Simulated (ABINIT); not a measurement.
A run of ABINIT 10.8.3 (patched build) is set up as follows.

File run.abi:

```
ndtset 2

pp_dirpath "./"
pseudos "Au.upf, Nb.upf"

acell 8.7116374345 8.7116374344 5.140055059
rprim
     1.0000000000     0.0000000000     0.0000000000
    -0.5000000000     0.8660254038     0.0000000000
     0.0000000000     0.0000000000     1.0000000000
ntypat 2
znucl 79 41
natom 3
typat 1 1 2
xred
     0.6666666667     0.3333333333     0.5000000000
     0.3333333333     0.6666666667     0.5000000000
     0.0000000000     0.0000000000     0.0000000000

ecut 1115.666836 eV

ixc -116133

occopt 3
tsmear 0.00183747

nstep 100

iomode 3
prtwf 0
prteig 0
prtebands 0
prtden1 1

kptopt1 1
ngkpt1 7 7 10
nshiftk1 1
shiftk1 0.0 0.0 0.0
nband1 31
tolvrs1 1.0e-10

iscf2 -2
getden2 1
nband2 37
nbdbuf2 4
tolwfr2 1.0e-11
kptopt2 -7
ndivsm2 6
prteig2 1
prtvol2 -3
kptbounds2
     0.0000000000     0.0000000000     0.0000000000
     0.5000000000     0.0000000000     0.0000000000
     0.3333333333     0.3333333333     0.0000000000
     0.0000000000     0.0000000000     0.0000000000
     0.0000000000     0.0000000000     0.5000000000
     0.5000000000     0.0000000000     0.5000000000
     0.3333333333     0.3333333333     0.5000000000
     0.0000000000     0.0000000000     0.5000000000
```

Potentials or basis: PseudoDojo NC SR PBEsol v0.4.1 standard.

The run is started by

```console
$ abinit run.abi > log 2>&1
```

Question: Estimate the band gap on the k mesh.

Answer: None (metal or under the smearing width).

Question: Predict the pressure.

Answer: 1.5 GPa.

Levels at the corners of the path, in eV from the Fermi level:
| point | band 24 | band 25 | band 26 | band 27 | band 28 | band 29 |
| --- | --- | --- | --- | --- | --- | --- |
| Γ | -2.21 | -2.10 | -2.10 | 2.94 | 3.02 | 3.02 |
| M | -2.70 | -2.08 | -0.62 | 0.73 | 0.87 | 2.68 |
| K | -2.87 | -2.78 | -1.86 | 0.68 | 0.68 | 2.92 |
| Γ | -2.21 | -2.10 | -2.10 | 2.94 | 3.02 | 3.02 |
| A | 0.32 | 0.32 | 0.58 | 1.87 | 1.87 | 5.70 |
| L | -0.87 | -0.85 | 0.54 | 1.07 | 1.43 | 2.82 |
| H | -0.82 | -0.82 | -0.82 | 1.55 | 3.08 | 3.96 |
| A | 0.32 | 0.32 | 0.58 | 1.87 | 1.87 | 5.70 |

Caveat: spin-orbit coupling is left out, which moves the levels of the heavy elements.

The PBEsol band structure behind this (3 atoms in its input) took 8.5 min of wall time on one thread of Arm Neoverse V1. The host was shared with other jobs.
